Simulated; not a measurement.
# CrB2: varying the input, part 2 of 2

The task: vary one input for CrB2 at random, run each variation, and where one fails, undo its changes one group at a time.

DFT PBE, scalar-relativistic, plane waves, PAW for the reference; the trials change it, as their inputs show.

These settings were drawn at random to show what each does; none of the numbers is a converged property of the crystal.

The input of step 2, to which the differences refer:

```yaml
crystal:
  lattice:
    - [2.9700019705, 0.0, 0.0]
    - [-1.4850009853, 2.5720971558, 0.0]
    - [0.0, 0.0, 3.07]
  atoms:
    - { symbol: Cr, position: [0.0, 0.0, 0.0], spin: 3.0 }
    - { symbol: B, position: [0.3333333333, 0.6666666667, 0.5] }
    - { symbol: B, position: [0.6666666667, 0.3333333333, 0.5] }
basis:
  ecutwfc: 420
kpoints:
  mp_grid: { grid: [6, 6, 6] }
hamiltonian:
  xc: pbe
scf:
  occupations: { method: gaussian, width: 0.1 }
  lower_state_search: "off"
output:
  forces: true
  stress: true
  eigenvalues: true
  populations: true
magnetization:
  spin_polarized: true
```

### Step 7. Trial 4

Contents of input.yaml:

```yaml
crystal:
  lattice:
    - [2.9700019705, 0.0, 0.0]
    - [-1.4850009853, 2.5720971558, 0.0]
    - [0.0, 0.0, 3.07]
  atoms:
    - { symbol: Cr, position: [0.0, 0.0, 0.0] }
    - { symbol: B, position: [0.3333333333, 0.6666666667, 0.5] }
    - { symbol: B, position: [0.6666666667, 0.3333333333, 0.5] }
basis:
  ecutwfc: 420
  ecutrho_ratio: 6
kpoints:
  mp_grid: { grid: [6, 6, 6] }
hamiltonian:
  xc: pbe
scf:
  occupations: { method: gaussian, width: 0.1 }
output:
  forces: true
  stress: true
  eigenvalues: true
```

Command:

```
dft run input.yaml --threads 1 --pin off --max-ram 1331MiB --backend cpu --events-out ev --progress --plain --runs-dir out
```

What it wrote (excerpt; [...] marks lines left out):

```text
Warning: RAYON_NUM_THREADS=1 ignored (pool sized by the plan → 1); use --threads N
[...]
Pseudopotentials: kind: paw
Pseudopotential: Cr, paw, valence charge 14, recommended cutoff 420 eV (normal), Cr.paw
Pseudopotential: B, paw, valence charge 3, recommended cutoff 420 eV (normal), B.paw
Functional definition: PBE
[...]
Crystal: 3 atoms, lattice volume = 23.452 Å³
Basis set: ecut = 420 eV, 443 PW (Γ), exchange–correlation on 50×50×54 points (8 copies of the dense FFT grid, shifted against one another)
Bands: 14, of which v1, the nominal top of the filled ones, is band 10 counted from 1 (9 counted from 0)
Symmetry: 24 space group operations
Space group: P6/mmm (ITA 191), of the structure as read, at distance tolerance 2.9e-5 Å
k-points: 28 of 216
[...]
SCF iter   1: F=—  HF=-3690.515196 eV  |F-HF|=—  |Δ(HF+E_count)|=         —  Δρ=4.73e-3  dr2=4.83e-3  ethr=1.77e-3  ⟨swp⟩=4.1  Hψ=1714  notcnv=0
[...]
SCF iter   6: F=-3690.514507 eV  HF=-3690.514507 eV  |F-HF|=4.44e-9  |Δ(HF+E_count)|=   1.00e-8  Δρ=7.39e-6  dr2=5.68e-9  ethr=5.00e-10  ⟨swp⟩=4.8  Hψ=1550  notcnv=0
[...]
SCF converged after 6 iterations
Free energy (F): -3690.514507 eV
[...]
E sigma→0 (E₀):  -3690.507659 eV
Entropy (-TS):   -0.013695 eV (-4.565 meV/atom)
Fermi energy:    16.642105 eV
[...]
--- Forces (eV/Å), atoms counted from 1 ---
  atom   1  Cr     0.00000000     0.00000000     0.00000000
  atom   2  B      0.00000000    -0.00000000     0.00000000
  atom   3  B      0.00000000     0.00000000     0.00000000
[...]
--- Stress (GPa, compression-positive) ---
       -5.656767      -0.000000       0.000000
        0.000000      -5.656767       0.000000
        0.000000       0.000000     -14.864948
  P = ⅓ Tr σ = -8.7262 GPa (-87.262 kbar)
--- Band table (eV; the first three rows and the last of 28) ---
  k-point 0: bands = ["-55.6279", "-27.0894", "-26.8763", "-26.8763", "1.7561", "12.8546", "12.8546", "13.2700", "13.7028", "16.3442", "16.3442", "18.8392", "18.8392", "21.7314"]
[...]
```

It took 1.9 s on 1 thread of an x86-64 CPU, shared host; peak memory 0.3 GiB.

The run converges in 6 SCF iterations on 28 irreducible k-points: energy 30.5 meV per atom above the reference, pressure -8.73 GPa, no gap on the mesh.

### Step 8. Trial 5

input.yaml: that of step 2 with these lines changed.

```diff
@@ -6,3 +6,3 @@
   atoms:
-    - { symbol: Cr, position: [0.0, 0.0, 0.0], spin: 3.0 }
+    - { symbol: Cr, position: [0.0, 0.0, 0.0], spin: 1.37 }
     - { symbol: B, position: [0.3333333333, 0.6666666667, 0.5] }
@@ -10,3 +10,4 @@
 basis:
-  ecutwfc: 420
+  ecutwfc: 250
+  ecutrho_ratio: 3
 kpoints:
@@ -14,5 +15,5 @@
 hamiltonian:
-  xc: pbe
+  xc: rpbe
 scf:
-  occupations: { method: gaussian, width: 0.1 }
+  occupations: { method: gaussian, width: 0.0052 }
   lower_state_search: "off"
```

Command:

```
dft run input.yaml --threads 1 --pin off --max-ram 1331MiB --backend cpu --events-out ev --progress --plain --runs-dir out
```

What it wrote:

```text
Warning: basis.ecutwfc = 250 eV is below the records' recommended 420 eV, and the density's cutoff is lower with it unless basis.ecutrho_ratio is high enough to keep the records' density cutoff: compare with a run at a higher cutoff
Warning: basis.ecutrho_ratio = 3 (ecutrho = 750 eV) is below the records' recommended 1680 eV
settings of this run that can trade accuracy for cost: basis.ecutrho_ratio < 4. Do not mix this run's numbers with those of runs without the same settings; the input reference describes each key
Warning: RAYON_NUM_THREADS=1 ignored (pool sized by the plan → 1); use --threads N
Engine: dft, x86_64-unknown-linux-gnu
Pseudopotentials: kind: paw
Pseudopotential: Cr, paw, valence charge 14, recommended cutoff 420 eV (normal), Cr.paw
Pseudopotential: B, paw, valence charge 3, recommended cutoff 420 eV (normal), B.paw
Functional definition: RPBE
  parameter kappa = 0.804
  parameter beta = 0.06672455060314922
  exchange = rpbe_x(kappa = kappa, mu = beta*pi^2/3)
  correlation = pbe_c(beta = beta)
Crystal: 3 atoms, lattice volume = 23.452 Å³
Basis set: ecut = 250 eV, 211 PW (Γ), exchange–correlation on 32×32×32 points (8 copies of the dense FFT grid, shifted against one another)
Bands: 15, of which v1, the nominal top of the filled ones, is band 10 counted from 1 (9 counted from 0)
Symmetry: 24 space group operations
Space group: P6/mmm (ITA 191), of the structure as read, at distance tolerance 2.9e-5 Å
Magnetic group: BNS 191.233 (UNI 1463), of the structure as read, at distance tolerance 2.9e-5 Å
k-points: 28 of 216
Non-local potential: Cr, projectors of the file, l = 0: 3, l = 1: 2, l = 2: 3, l = 3: 1
Non-local potential: B, projectors of the file, l = 0: 2, l = 1: 2, l = 2: 1
PAW form: soft (Blöchl's): semilocal exchange-correlation on the pseudo side does not see the compensation charge
PAW frozen core: Cr, regenerated for the run's functional, and the local potential with it (the file was generated under x = pbe(κ = 0.804, μ = 0.2195149727645171), c = pbe(β = 0.06672455060314922))
PAW frozen core: B, regenerated for the run's functional, and the local potential with it (the file was generated under x = pbe(κ = 0.804, μ = 0.2195149727645171), c = pbe(β = 0.06672455060314922))
PAW one-centre angular grid: Cr, 590 points (default); XC on 64 Gauss nodes
PAW one-centre angular grid: B, 110 points (default); XC on 64 Gauss nodes
Initial density: superposition of atomic densities (chi_scale 0.1, normalization cell)
Starting moments: Σ|m| = 1.37 μB on 1 of 3 sites
Initial wavefunctions: pseudopotential atomic-orbital guess
Functional: x = rpbe, c = pbe(β = 0.06672455060314922)
SCF iter   1: F=—  HF=-3702.190479 eV  |F-HF|=—  |Δ(HF+E_count)|=         —  Δρ=2.48e-1 (↑2.48e-1 ↓1.21e-1)  dr2=3.92e1  dr2_m=1.15e0  M=0.296 μB ∫|m|=0.450 μB  β_m=0.30  ethr=3.10e-3  ⟨swp⟩=3.9  Hψ=3671  notcnv=0
preconditioner: auto → none  [insulator: Δε(μ)=0.024 eV  Ē_g=10.845 eV  σ=0.005 eV  W_gap=0.79  n_scr=8 (ndim 8)  ℏωp=26.6 eV  f_vac=0.000  D(μ)=8.67/eV (n_scr^D=210)  ε∞_Penn≈7.0]
SCF iter   2: F=—  HF=-3698.039609 eV  |F-HF|=—  |Δ(HF+E_count)|=    4.15e0  Δρ=1.56e-1 (↑1.56e-1 ↓1.43e-1)  dr2=2.32e1  dr2_m=4.18e-2  M=1.000 μB ∫|m|=1.178 μB  β_m=1.00  ethr=3.10e-3  ⟨swp⟩=3.6  Hψ=2560  notcnv=0  defer=46
SCF iter   3: F=—  HF=-3695.207596 eV  |F-HF|=—  |Δ(HF+E_count)|=    2.83e0  Δρ=2.21e-2 (↑2.21e-2 ↓1.73e-2)  dr2=2.99e-1  dr2_m=1.31e-2  M=1.019 μB ∫|m|=1.097 μB  β_m=1.00  ethr=3.10e-3  ⟨swp⟩=2.4  Hψ=2110  notcnv=0  defer=42
SCF iter   4: F=—  HF=-3695.235510 eV  |F-HF|=—  |Δ(HF+E_count)|=   2.79e-2  Δρ=2.94e-2 (↑2.94e-2 ↓1.11e-2)  dr2=3.54e-1  dr2_m=2.40e-2  M=1.167 μB ∫|m|=1.235 μB  β_m=1.00  ethr=1.50e-3  ⟨swp⟩=2.4  Hψ=1698  notcnv=0  defer=44
SCF iter   5: F=—  HF=-3695.202241 eV  |F-HF|=—  |Δ(HF+E_count)|=   3.33e-2  Δρ=6.28e-3 (↑6.28e-3 ↓4.74e-3)  dr2=3.11e-2  dr2_m=2.71e-4  M=1.175 μB ∫|m|=1.240 μB  β_m=1.00  ethr=1.50e-3  ⟨swp⟩=2.0  Hψ=1146  notcnv=0  defer=41
SCF iter   6: F=—  HF=-3695.207125 eV  |F-HF|=—  |Δ(HF+E_count)|=   4.88e-3  Δρ=4.07e-3 (↑4.07e-3 ↓3.69e-3)  dr2=4.76e-5  dr2_m=3.21e-3  M=1.240 μB ∫|m|=1.291 μB  β_m=1.00  ethr=1.56e-4  ⟨swp⟩=2.1  Hψ=1250  notcnv=0  defer=40
SCF iter   7: F=—  HF=-3695.211749 eV  |F-HF|=—  |Δ(HF+E_count)|=   4.62e-3  Δρ=2.71e-3 (↑2.71e-3 ↓1.57e-3)  dr2=3.06e-4  dr2_m=9.70e-4  M=1.268 μB ∫|m|=1.322 μB  β_m=1.00  ethr=2.38e-7  ⟨swp⟩=2.2  Hψ=1744  notcnv=0  defer=40
SCF iter   8: F=—  HF=-3695.215828 eV  |F-HF|=—  |Δ(HF+E_count)|=   4.08e-3  Δρ=1.17e-3 (↑1.17e-3 ↓7.20e-4)  dr2=1.01e-4  dr2_m=1.84e-4  M=1.278 μB ∫|m|=1.336 μB  β_m=0.30  ethr=2.38e-7  ⟨swp⟩=2.2  Hψ=1617  notcnv=0  defer=39
Mixer restart at iter 8: flushing history
spin-set hold released at iteration 8 (site moments contracting): the magnetisation degrees of freedom join the quasi-Newton model from the next iteration; the mixer history was flushed
SCF iter   9: F=—  HF=-3695.219044 eV  |F-HF|=—  |Δ(HF+E_count)|=   3.22e-3  Δρ=1.00e-3 (↑5.95e-4 ↓1.00e-3)  dr2=6.40e-5  dr2_m=1.29e-4  M=1.278 μB ∫|m|=1.338 μB  β_m=0.65  ethr=2.38e-7  ⟨swp⟩=2.2  Hψ=1581  notcnv=0  defer=39
[... 26 lines left out ...]
SCF iter  36: F=—  HF=-3695.222409 eV  |F-HF|=—  |Δ(HF+E_count)|=   2.57e-5  Δρ=2.68e-3 (↑2.68e-3 ↓2.62e-3)  dr2=1.42e-4  dr2_m=1.40e-3  M=1.301 μB ∫|m|=1.363 μB  β_m=0.00  ethr=8.47e-8  ⟨swp⟩=1.0  Hψ=802  notcnv=0  defer=38
SCF iter  37: F=—  HF=-3695.222365 eV  |F-HF|=—  |Δ(HF+E_count)|=   4.39e-5  Δρ=2.18e-3 (↑2.18e-3 ↓2.10e-3)  dr2=9.45e-5  dr2_m=9.13e-4  M=1.290 μB ∫|m|=1.353 μB  β_m=0.00  ethr=8.47e-8  ⟨swp⟩=1.2  Hψ=814  notcnv=0  defer=38
SCF iter  38: F=—  HF=-3695.222252 eV  |F-HF|=—  |Δ(HF+E_count)|=   1.13e-4  Δρ=1.91e-3 (↑1.91e-3 ↓1.84e-3)  dr2=7.31e-5  dr2_m=7.01e-4  M=1.278 μB ∫|m|=1.338 μB  β_m=0.00  ethr=8.47e-8  ⟨swp⟩=2.6  Hψ=1220  notcnv=0  defer=38
SCF iter  39: F=—  HF=-3695.222281 eV  |F-HF|=—  |Δ(HF+E_count)|=   2.88e-5  Δρ=1.78e-3 (↑1.78e-3 ↓1.73e-3)  dr2=6.32e-5  dr2_m=6.16e-4  M=1.278 μB ∫|m|=1.339 μB  β_m=0.00  ethr=8.47e-8  ⟨swp⟩=1.0  Hψ=812  notcnv=0  defer=38
SCF iter  40: F=—  HF=-3695.222120 eV  |F-HF|=—  |Δ(HF+E_count)|=   1.61e-4  Δρ=2.22e-3 (↑2.22e-3 ↓2.16e-3)  dr2=9.89e-5  dr2_m=9.57e-4  M=1.278 μB ∫|m|=1.337 μB  ethr=8.47e-8  ⟨swp⟩=3.6  Hψ=3007  notcnv=0
Mixer restart at iter 40: flushing history
iteration 40: the SCF's residuals had fallen too slowly under its mixing. It goes on by minimising its free energy, and can end on another state than longer mixing would; under `scf.algorithm: density_mixing` no SCF does so, but by `scf.convergence.dm_fallback`
SCF iter  41: F=—  HF=-3695.223534 eV  |F-HF|=—  |Δ(HF+E_count)|=   1.41e-3  Δρ=3.26e-4 (↑2.78e-4 ↓3.26e-4)  dr2=1.44e-5  dr2_m=1.50e-5  M=1.333 μB ∫|m|=1.414 μB  ethr=8.47e-8  ⟨swp⟩=2.2  Hψ=5183  notcnv=0
SCF iter  42: F=—  HF=-3695.223671 eV  |F-HF|=—  |Δ(HF+E_count)|=   1.37e-4  Δρ=2.96e-5 (↑2.96e-5 ↓2.05e-5)  dr2=4.50e-7  dr2_m=3.77e-8  M=1.361 μB ∫|m|=1.451 μB  ethr=7.22e-8  ⟨swp⟩=2.1  Hψ=2825  notcnv=0
SCF iter  43: F=-3695.223671 eV  HF=-3695.223671 eV  |F-HF|=6.14e-11  |Δ(HF+E_count)|=   1.18e-7  Δρ=2.95e-6 (↑2.95e-6 ↓1.67e-6)  dr2=8.51e-10  dr2_m=6.75e-10  M=1.361 μB ∫|m|=1.451 μB  ethr=5.00e-10  ⟨swp⟩=2.1  Hψ=2467  notcnv=0
SCF iter  44: F=-3695.223671 eV  HF=-3695.223671 eV  |F-HF|=6.55e-11  |Δ(HF+E_count)|=  1.82e-12  Δρ=2.95e-6 (↑2.95e-6 ↓1.68e-6)  dr2=8.51e-10  dr2_m=6.77e-10  M=1.361 μB ∫|m|=1.451 μB  ethr=4.26e-12  ⟨swp⟩=1.1  Hψ=2636  notcnv=0
SCF 1 converged in 44 iterations: F = -3695.223671 eV  dr2 = 8.51e-10
SCF converged after 44 iterations
Magnetization: 1.3611 μB (10.6806 up, 9.3194 down)
Absolute magnetization: 1.4511 μB (∫|ρ↑−ρ↓|, with the PAW one-centre terms)
Spin contamination: 0.0181 ħ² per cell (⟨S²⟩ above its minimum at these occupations)
Per-site moments (μB) at R_I (Å): [(1.2899445334678368, 0.949335291623835), (-0.013413646693980454, 0.7073267178371406), (-0.013413646693980446, 0.7073267178371406)]
Free energy (F): -3695.223671 eV
Harris-Foulkes:  -3695.223671 eV  (|F-HF|=6.55e-11)
Internal energy: -3695.223485 eV  (E = F + TS)
E sigma→0 (E₀):  -3695.223578 eV
Entropy (-TS):   -0.000186 eV (-0.062 meV/atom)
Fermi energy:    16.464999 eV
--- Per-component energies (eV) ---
  E_band       = -143.606999
  E_kinetic    = 450.501823
  E_local      = -1465.204119  (includes V_loc(G=0)·N_el)
  E_nonlocal   = 105.948490
  E_hartree    = 643.032928
  E_xc         = -206.750042
  E_vxc        = -257.891505  (∫ρ·V_xc dr)
  E_paw        = -1367.337974  (= ΣΔE_a)
  E_vpaw       = -263.037607  (= ΣTr[D̂ρ^β])
  E_aug_tail   = 0.010245  (compensation charges beyond the density's cutoff)
  E_ewald      = -1855.352909
  E_core_change = -0.071926  (= ΣΔE_core)
  E_smearing   = -0.000186  (= −TS)
  E_closure    = -0.000000  (closes the sum)
  Σ components = -3695.223671   (vs F -3695.223671, Δ=0.00e0)
--- Forces (eV/Å), atoms counted from 1 ---
  atom   1  Cr    -0.00000000     0.00000000     0.00000000
  atom   2  B     -0.00000000    -0.00000000     0.00000000
  atom   3  B     -0.00000000     0.00000000     0.00000000
  max |Σ_I F_I| component: 1.11e-16 eV/Å
--- Stress (GPa, compression-positive) ---
        3.847624       0.000000       0.000000
       -0.000000       3.847624       0.000000
        0.000000       0.000000       2.684888
  P = ⅓ Tr σ = 3.4600 GPa (34.600 kbar)
--- Band table (eV; the first three rows and the last of 56) ---
  k-point 0 ↑: bands = ["-57.0120", "-28.2094", "-28.0725", "-28.0725", "1.7284", "12.5944", "12.5944", "12.7217", "13.8343", "15.8759", "15.8759", "18.5695", "18.5695", "21.8795", "21.8795"]
  k-point 1 ↑: bands = ["-57.0072", "-28.2100", "-28.0612", "-28.0612", "2.1068", "11.1550", "12.9079", "12.9079", "14.6182", "15.4851", "15.4851", "18.0583", "18.0583", "22.8669", "22.8669"]
  k-point 2 ↑: bands = ["-57.0083", "-28.2882", "-28.0689", "-28.0689", "3.0824", "8.8157", "13.7237", "13.7237", "14.6678", "14.6678", "15.2756", "16.7699", "16.7699", "23.3333", "24.7796"]
  k-point 27 ↓: bands = ["-55.5511", "-26.8265", "-26.8265", "-26.7653", "7.3445", "7.3445", "9.8333", "12.3833", "12.3833", "17.9555", "19.0787", "19.0787", "19.3507", "19.3507", "22.3268"]
--- Löwdin populations: 3 sites ---
  site symbol       q [e]    m [muB]
     0     Cr     13.3248     1.4186
     1      B      3.3174    -0.0288
     2      B      3.3174    -0.0288
  spilling = 0.002022 (of n_electrons = 20.000000)
settings of this run that can trade accuracy for cost: basis.ecutrho_ratio < 4. Do not mix this run's numbers with those of runs without the same settings; the input reference describes each key
```

Run time: 11 s. Hardware: 1 thread of an x86-64 CPU, shared host; peak memory 0.3 GiB.

The run converges in 44 SCF iterations on 28 irreducible k-points: pressure 3.46 GPa, no gap on the mesh, cell moment 1.36 μB. It warns that the cutoff lies under the recommended one.

### Step 9. The trials side by side

What follows sums up all 2 parts.

| trial | keys drawn | first outcome | set back | last run, energy against the reference (per atom) | its CPU time |
| --- | --- | --- | --- | --- | --- |
| 1 | the wavefunction cutoff | converged | none | 34.0 meV | 5.3 s |
| 2 | the charge, the k-points, the mixing, the spin settings | refused | the mixing | n/a | 2.2 s |
| 3 | the structure, the k-points, the occupations, the task | converged | none | 18.3 meV | 9.7 s |
| 4 | the density cutoff, the spin settings | converged | none | 30.5 meV | 1.8 s |
| 5 | the wavefunction cutoff, the occupations, the density cutoff, the functional | converged | none | n/a | 11 s |

Of the 5 drawn inputs in this table 4 converged at once. Energies (at zero smearing) are compared only where functional, U, dispersion, potentials, charge, fields and number of atoms are the reference's. Settings here are deliberately varied, not converged.
